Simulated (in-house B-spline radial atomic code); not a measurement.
# Kr⁷⁺: ionisation energy by several methods

How far do functionals differ on the ionisation energy of Kr⁷⁺? Each run solves Kr⁷⁺ and then the next ion ([Ar] 3d10).

Method: Dirac-Coulomb, several functionals; spherical all-electron atom at the radial basis limit. Code: in-house B-spline radial atomic code version 1.

**Measured values to compare with.**

From NIST Atomic Spectra Database: ionisation energy of Kr⁷⁺ 125.802 eV.

How close the calculation comes is told below.

### Step 1. What is computed

- element: krypton (Z = 36)
- charge: +7
- electrons: 29
- configuration: [Ar] 3d10 4s1
- nucleus: Fermi, rms radius 4.188 fm

Outer shells as boxes (Hund's rule):

[Ar] 3d10 4s1
```
[Ar] core
3d [↑↓][↑↓][↑↓][↑↓][↑↓]
4s [↑ ]
```

The boxes only draw the filling; these runs are spin-restricted and spherical.

### Step 2. BP86, a GGA

Settings of the run:

```ini
Z = 36
electrons = 29.0
configuration = [Ar] 3d10 4s1
hamiltonian = dirac
method = b88,p86
spin_polarised = False
nucleus = fermi
rms_radius = 4.1884
mass_number = 84
atomic_mass = 83.91149772708
speed_of_light = 137.035999084
```

Results of the run (chosen fields of its result record, rounded):

```text
{
  "status": "converged",
  "scf [iteration, energy, orbital gradient]": [
    [1, -2756.74025059, 1.12],
    [2, -2766.92492817, 0.959],
    [3, -2776.85529627, 0.174],
    [4, -2777.25114078, 0.0274],
    [5, -2777.25698015, 0.0156],
    [6, -2777.26006966, 0.00328],
    [7, -2777.26020454, 4.94e-05],
    [8, -2777.26020456, 7.88e-07],
    [9, -2777.26020456, 3.55e-08]
  ],
  "energy [hartree]": {"total": -2777.26020456, "kinetic": 2852.41612293, "nuclear": -6586.05044851, "coulomb": 1050.36233579, "xc": -93.988214766},
  "breit [hartree]": {"gaunt": 1.574186, "retardation": -0.1509371, "frequency_dependence": -0.007063486},
  "qed [hartree]": {"self_energy": 1.057725, "uehling": -0.1089886, "wichmann_kroll": 0.001233472},
  "recoil [hartree]": 0.01314716,
  "total_with_corrections [hartree]": -2774.88090198,
  "orbitals [hartree, bohr; first row names the columns]": [
    ["name", "occ", "eps", "<r>", "<r^2>", "<1/r>", "r_max", "density_at_nucleus", "small_component", "breit_shift", "self_energy", "hyperfine_A/g_I (MHz)"],
    ["1s1/2", 2.0, -524.5972, 0.041479, 0.0023175, 36.771, 0.027072, 21520.0, 0.017073, 0.86648, 0.46085, 12768000.0],
    ["2s1/2", 2.0, -72.741909, 0.18317, 0.039619, 8.2312, 0.15428, 2248.7, 0.0033952, 0.091589, 0.051448, 1313600.0],
    ["2p1/2", 2.0, -66.158921, 0.15726, 0.030358, 8.2005, 0.12109, 25.821, 0.0033908, 0.14236, -0.00078798, 405100.0],
    ["2p3/2", 4.0, -64.17756, 0.16125, 0.031788, 7.9152, 0.12439, "-", 0.003307, 0.10588, 0.0032678, 71630.0],
    ["3s1/2", 2.0, -13.854263, 0.5282, 0.3205, 2.7231, 0.46646, 369.76, 0.00083599, 0.015255, 0.0087155, 215580.0],
    ["3p1/2", 2.0, -11.523822, 0.53036, 0.32872, 2.6113, 0.45653, 4.3565, 0.00078543, 0.0214, 2.1498e-06, 60868.0],
    ["3p3/2", 4.0, -11.229732, 0.54051, 0.34117, 2.5436, 0.46524, "-", 0.00076322, 0.015692, 0.00059866, 10702.0],
    ["3d3/2", 4.0, -7.1604499, 0.54238, 0.35891, 2.3116, 0.40757, "-", 0.00065047, 0.0097197, -6.5517e-05, 4250.1],
    ["3d5/2", 6.0, -7.1112542, 0.54592, 0.36344, 2.2943, 0.41021, "-", 0.00064423, 0.0074083, 8.6435e-05, 1782.1],
    ["4s1/2", 1.0, -4.3544178, 1.3257, 1.9732, 1.0239, 1.2225, 65.962, 0.00020007, 0.0027216, 0.0015538, 38444.0]
  ],
  "sum_r [bohr^k]": {"-1": 182.9465, "1": 12.45872, "2": 8.524308},
  "density_at_nucleus [bohr^-3]": 48403.43,
  "radius_at_0.001 [bohr]": 2.378,
  "radius_enclosing [bohr]": {"0.5": 0.3774, "0.9": 0.8187, "0.99": 1.561},
  "slater [hartree]": {
    "F0(3d3/2,3d3/2)": 1.6851,
    "F2(3d3/2,3d3/2)": 0.81403,
    "F0(3d3/2,3d5/2)": 1.6796,
    "F2(3d3/2,3d5/2)": 0.81172,
    "G2(3d3/2,3d5/2)": 0.80983,
    "G4(3d3/2,3d5/2)": 0.51113,
    "F0(3d3/2,4s1/2)": 0.85211,
    "G2(3d3/2,4s1/2)": 0.081992,
    "F0(3d5/2,3d5/2)": 1.6741,
    "F2(3d5/2,3d5/2)": 0.80947,
    "F4(3d5/2,3d5/2)": 0.5109,
    "F0(3d5/2,4s1/2)": 0.85134,
    "G2(3d5/2,4s1/2)": 0.082757,
    "F0(4s1/2,4s1/2)": 0.67715
  },
  "ionisation_energy [hartree]": 4.64224833,
  "ionisation_energy_with_corrections [hartree]": 4.63946764
}
```

It took 2.2 s on 1 thread, shared host.

The run also solves the next ion with the same method; the record keeps the difference, ionisation_energy. radius_at_0.001 is where the density falls to 0.001 electrons per bohr³.

Radial density 4πr²n(r) and radial functions P(r) = rR(r):

```csv
r (bohr),4πr²n,3d5/2,4s1/2
0.00313,3.777,0.0000,0.0708
0.00460,7.141,0.0001,0.0970
0.00675,12.82,0.0002,0.1291
0.00992,21.47,0.0007,0.1647
0.0146,32.40,0.0022,0.1960
0.0214,42.00,0.0063,0.2064
0.0314,44.80,0.0177,0.1706
0.0461,39.67,0.0473,0.0606
0.0677,37.59,0.1185,-0.1249
0.0995,48.08,0.2704,-0.3101
0.146,52.19,0.5418,-0.3192
0.215,35.61,0.9225,-0.0047
0.315,31.29,1.2621,0.4445
0.463,36.37,1.3308,0.4875
0.679,20.47,1.0266,-0.1492
0.998,5.248,0.5382,-0.8925
1.47,1.170,0.1644,-0.9222
2.15,0.1580,0.0234,-0.3904
3.16,0.003240,0.0010,-0.0568
4.64,3.855e-06,0.0000,-0.0020
```

Clear maxima of the radial density (full grid of the record): 0.031, 0.12, 0.46 bohr.

### Step 3. AM05, a GGA

Settings: those of step 2 with these lines changed.

```diff
@@ -4,3 +4,3 @@
 hamiltonian = dirac
-method = b88,p86
+method = am05
 spin_polarised = False
```

Main fields:

```text
{
  "status": "converged",
  "iterations": 8,
  "energy [hartree]": {"total": -2773.34839389, "kinetic": 2847.60804675, "nuclear": -6580.8001732, "coulomb": 1049.85890883, "xc": -90.0151762679},
  "breit [hartree]": {"gaunt": 1.570502, "retardation": -0.1507213, "frequency_dependence": -0.007038245},
  "qed [hartree]": {"self_energy": 1.054257, "uehling": -0.1086202, "wichmann_kroll": 0.001229489},
  "recoil [hartree]": 0.01312384,
  "total_with_corrections [hartree]": -2770.97566092,
  "orbitals [hartree, bohr; first row names the columns]": [
    ["name", "occ", "eps", "<r>"],
    ["1s1/2", 2.0, -523.67777, 0.041525],
    ["2s1/2", 2.0, -72.629028, 0.1834],
    ["2p1/2", 2.0, -66.089308, 0.1574],
    ["2p3/2", 4.0, -64.113485, 0.16138],
    ["3s1/2", 2.0, -13.821319, 0.52892],
    ["3p1/2", 2.0, -11.505567, 0.53078],
    ["3p3/2", 4.0, -11.211632, 0.54097],
    ["3d3/2", 4.0, -7.1575575, 0.5423],
    ["3d5/2", 6.0, -7.1083214, 0.54585],
    ["4s1/2", 1.0, -4.345041, 1.3272]
  ],
  "sum_r [bohr^k]": {"-1": 182.8006, "1": 12.46495, "2": 8.535275},
  "ionisation_energy [hartree]": 4.63828871,
  "ionisation_energy_with_corrections [hartree]": 4.63551386
}
```

Wall time 2.1 s (1 thread, shared host).

### Step 4. OLYP, a GGA

Settings: those of step 3 with these lines changed.

```diff
@@ -4,3 +4,3 @@
 hamiltonian = dirac
-method = am05
+method = optx,lyp
 spin_polarised = False
```

Main fields:

```text
{
  "status": "converged",
  "iterations": 9,
  "energy [hartree]": {"total": -2777.80654417, "kinetic": 2852.9331446, "nuclear": -6587.72376056, "coulomb": 1051.59186395, "xc": -94.6077921571},
  "breit [hartree]": {"gaunt": 1.574121, "retardation": -0.1509984, "frequency_dependence": -0.007058343},
  "qed [hartree]": {"self_energy": 1.056529, "uehling": -0.1088603, "wichmann_kroll": 0.001232119},
  "recoil [hartree]": 0.01314501,
  "total_with_corrections [hartree]": -2775.42843359,
  "orbitals [hartree, bohr; first row names the columns]": [
    ["name", "occ", "eps", "<r>"],
    ["1s1/2", 2.0, -524.40812, 0.04149],
    ["2s1/2", 2.0, -72.797537, 0.18316],
    ["2p1/2", 2.0, -66.220956, 0.15726],
    ["2p3/2", 4.0, -64.241074, 0.16124],
    ["3s1/2", 2.0, -13.886585, 0.52779],
    ["3p1/2", 2.0, -11.555196, 0.5297],
    ["3p3/2", 4.0, -11.260884, 0.53976],
    ["3d3/2", 4.0, -7.1907166, 0.54032],
    ["3d5/2", 6.0, -7.1412149, 0.54382],
    ["4s1/2", 1.0, -4.3256849, 1.3361]
  ],
  "sum_r [bohr^k]": {"-1": 182.993, "1": 12.44313, "2": 8.519967},
  "ionisation_energy [hartree]": 4.65099935,
  "ionisation_energy_with_corrections [hartree]": 4.64826927
}
```

Wall time 2.3 s (1 thread, shared host).

### Step 5. exchange-only LDA

Settings: those of step 4 with these lines changed.

```diff
@@ -4,3 +4,3 @@
 hamiltonian = dirac
-method = optx,lyp
+method = lda,
 spin_polarised = False
```

Main fields:

```text
{
  "status": "converged",
  "iterations": 9,
  "energy [hartree]": {"total": -2770.19776008, "kinetic": 2846.35229895, "nuclear": -6578.90921487, "coulomb": 1049.17900639, "xc": -86.8198505422},
  "breit [hartree]": {"gaunt": 1.569922, "retardation": -0.1507305, "frequency_dependence": -0.007037957},
  "qed [hartree]": {"self_energy": 1.053584, "uehling": -0.1085484, "wichmann_kroll": 0.00122871},
  "recoil [hartree]": 0.01310358,
  "total_with_corrections [hartree]": -2767.82623812,
  "orbitals [hartree, bohr; first row names the columns]": [
    ["name", "occ", "eps", "<r>"],
    ["1s1/2", 2.0, -523.50354, 0.041535],
    ["2s1/2", 2.0, -72.531062, 0.18346],
    ["2p1/2", 2.0, -66.014825, 0.1574],
    ["2p3/2", 4.0, -64.038607, 0.16139],
    ["3s1/2", 2.0, -13.733633, 0.52935],
    ["3p1/2", 2.0, -11.425794, 0.53115],
    ["3p3/2", 4.0, -11.13165, 0.54142],
    ["3d3/2", 4.0, -7.0840738, 0.54326],
    ["3d5/2", 6.0, -7.0348903, 0.54685],
    ["4s1/2", 1.0, -4.3143364, 1.3294]
  ],
  "sum_r [bohr^k]": {"-1": 182.7481, "1": 12.4806, "2": 8.563664},
  "ionisation_energy [hartree]": 4.61039319,
  "ionisation_energy_with_corrections [hartree]": 4.60762659
}
```

Run time: 2.4 s. Hardware: 1 thread, shared host.

### Step 6. PW91, a GGA

Settings: those of step 5 with these lines changed.

```diff
@@ -4,3 +4,3 @@
 hamiltonian = dirac
-method = lda,
+method = pw91,pw91
 spin_polarised = False
```

Main fields:

```text
{
  "status": "converged",
  "iterations": 9,
  "energy [hartree]": {"total": -2777.12765002, "kinetic": 2852.21570885, "nuclear": -6585.83782445, "coulomb": 1050.34788534, "xc": -93.8534197669},
  "breit [hartree]": {"gaunt": 1.574099, "retardation": -0.1509599, "frequency_dependence": -0.007063589},
  "qed [hartree]": {"self_energy": 1.057454, "uehling": -0.1089595, "wichmann_kroll": 0.001233155},
  "recoil [hartree]": 0.0131454,
  "total_with_corrections [hartree]": -2774.74870159,
  "orbitals [hartree, bohr; first row names the columns]": [
    ["name", "occ", "eps", "<r>"],
    ["1s1/2", 2.0, -524.5518, 0.041483],
    ["2s1/2", 2.0, -72.737193, 0.18319],
    ["2p1/2", 2.0, -66.164226, 0.15726],
    ["2p3/2", 4.0, -64.182685, 0.16125],
    ["3s1/2", 2.0, -13.852573, 0.52825],
    ["3p1/2", 2.0, -11.524378, 0.53035],
    ["3p3/2", 4.0, -11.230175, 0.5405],
    ["3d3/2", 4.0, -7.1616255, 0.54236],
    ["3d5/2", 6.0, -7.1124111, 0.5459],
    ["4s1/2", 1.0, -4.3578126, 1.3288]
  ],
  "sum_r [bohr^k]": {"-1": 182.9406, "1": 12.46168, "2": 8.535233},
  "ionisation_energy [hartree]": 4.66480706,
  "ionisation_energy_with_corrections [hartree]": 4.66203913
}
```

It took 2.3 s on 1 thread, shared host.

### Step 7. PBE, a GGA

Settings: those of step 6 with these lines changed.

```diff
@@ -4,3 +4,3 @@
 hamiltonian = dirac
-method = pw91,pw91
+method = pbe,pbe
 spin_polarised = False
```

Main fields:

```text
{
  "status": "converged",
  "iterations": 9,
  "energy [hartree]": {"total": -2776.59071607, "kinetic": 2851.70375579, "nuclear": -6585.18744529, "coulomb": 1050.20004246, "xc": -93.3070690379},
  "breit [hartree]": {"gaunt": 1.573606, "retardation": -0.1508734, "frequency_dependence": -0.00705907},
  "qed [hartree]": {"self_energy": 1.057374, "uehling": -0.1089516, "wichmann_kroll": 0.00123307},
  "recoil [hartree]": 0.01314437,
  "total_with_corrections [hartree]": -2774.21224265,
  "orbitals [hartree, bohr; first row names the columns]": [
    ["name", "occ", "eps", "<r>"],
    ["1s1/2", 2.0, -524.46089, 0.041484],
    ["2s1/2", 2.0, -72.720745, 0.18319],
    ["2p1/2", 2.0, -66.138342, 0.15728],
    ["2p3/2", 4.0, -64.157991, 0.16127],
    ["3s1/2", 2.0, -13.849841, 0.5282],
    ["3p1/2", 2.0, -11.518832, 0.53038],
    ["3p3/2", 4.0, -11.224965, 0.54051],
    ["3d3/2", 4.0, -7.1550587, 0.54244],
    ["3d5/2", 6.0, -7.1058991, 0.54598],
    ["4s1/2", 1.0, -4.3542563, 1.3294]
  ],
  "sum_r [bohr^k]": {"-1": 182.9225, "1": 12.46323, "2": 8.536905},
  "ionisation_energy [hartree]": 4.66024744,
  "ionisation_energy_with_corrections [hartree]": 4.65748478
}
```

Wall time 2.5 s (1 thread, shared host).

### Step 8. All methods side by side

| method | rung | total energy (hartree) | ΔSCF (eV) | with Breit, QED, recoil (eV) | −ε highest (eV) | corrected ΔSCF less tabulated (eV) |
| --- | --- | --- | --- | --- | --- | --- |
| exchange-only LDA | LDA | -2770.1978 | 125.46 | 125.38 | 117.40 (4s1/2) | -0.42 |
| BP86 | GGA | -2777.2602 | 126.32 | 126.25 | 118.49 (4s1/2) | +0.44 |
| AM05 | GGA | -2773.3484 | 126.21 | 126.14 | 118.23 (4s1/2) | +0.34 |
| OLYP | GGA | -2777.8065 | 126.56 | 126.49 | 117.71 (4s1/2) | +0.68 |
| PW91 | GGA | -2777.1277 | 126.94 | 126.86 | 118.58 (4s1/2) | +1.06 |
| PBE | GGA | -2776.5907 | 126.81 | 126.74 | 118.49 (4s1/2) | +0.93 |

Tables give 125.802 ± 0.003 eV (measured; NIST Atomic Spectra Database) for the ionisation energy. AM05 misses by +0.34 eV, the least, and PW91 by +1.06 eV (0.84 %), the most. PBE is off by +0.93 eV. Open shells are averaged (over orientations, and over spins where the run is restricted), while tables refer to the lowest levels. For the semilocal functionals minus the highest level recovers only 93 to 94 % of their own ΔSCF value, a mark of self-interaction.

Members of this set that are not shown: 8 used exact exchange with fractional occupations of an open shell, which is unsound here.

What each method cost (CPU seconds, one thread, shared host; runs marked * also made radial tables):

| method | CPU time | miss (eV) |
| --- | --- | --- |
| AM05 | 2 s | +0.34 |
| exchange-only LDA | 2.1 s | -0.42 |
| OLYP | 2.1 s | +0.68 |
| PW91 | 2.1 s | +1.06 |
| PBE | 2.1 s | +0.93 |
| BP86* | 2.2 s | +0.44 |
